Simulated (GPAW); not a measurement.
Crystal: Cr3As.

```
As Cr
1.0
     0.00000    2.88728    2.88728
     2.88728    0.00000    2.88728
     2.88728    2.88728    0.00000
As Cr
1 3
Cartesian
  0.0000 0.0000 0.0000
  2.8873 2.8873 2.8873
  4.3309 4.3309 4.3309
  1.4436 1.4436 1.4436
```

The cell comes from a database or a generator and needn't be the stable form of this composition.

Alike in all runs: program GPAW 26.7.0; functional PBEsol; potentials or basis PAW data sets generated in the run's folder for this functional; cutoff 600 eV; basis pw; k mesh 8 × 8 × 8; occupations fermi-dirac, width 0.05 eV.

Question: Only the start or the spin constraint differs. Which run ends lowest in energy?
A. collinear spin, ferromagnetic start of up to 4.5 μB
B. no spin polarisation
C. collinear spin, ferromagnetic start of up to 3 μB
D. collinear spin, antiferromagnetic start of up to 3 μB
E. collinear spin, antiferromagnetic start of up to 4.5 μB

Answer: D.

```csv
start,free energy over the lowest (meV/atom),net moment (μB),site or absolute moments (μB),gap
"collinear spin, ferromagnetic start of up to 4.5 μB",25.7,0.79,"As -0.00; Cr -0.03, +0.37",none (metal or under the smearing width)
"collinear spin, antiferromagnetic start of up to 3 μB",0.0,-0.81,"As +0.04; Cr +1.53, -1.14",none (metal or under the smearing width)
"collinear spin, ferromagnetic start of up to 3 μB",25.7,0.79,"As -0.00; Cr -0.03, +0.37",none (metal or under the smearing width)
no spin polarisation,27.1,-,-,none (metal or under the smearing width)
"collinear spin, antiferromagnetic start of up to 4.5 μB",25.7,0.79,"As -0.00; Cr -0.03, +0.37",none (metal or under the smearing width)
```

The spin-polarised runs without a constraint all converged, yet they end up to 26 meV/atom apart: a converged run can sit in a state that isn't the lowest. Allowing spin polarisation gains 27 meV/atom. A still lower state may exist.

Caveats: the moment fell far below its start of 4.5 μB, so a state of higher moment may lie lower in energy (some runs).

Run times: 5 timed runs behind this (PBEsol single point; inputs of 4 atoms) took 50 s to 8.1 min of wall time each (median 6.7 min), on one thread of Arm Neoverse V1. The hosts were shared, so the times are rough.
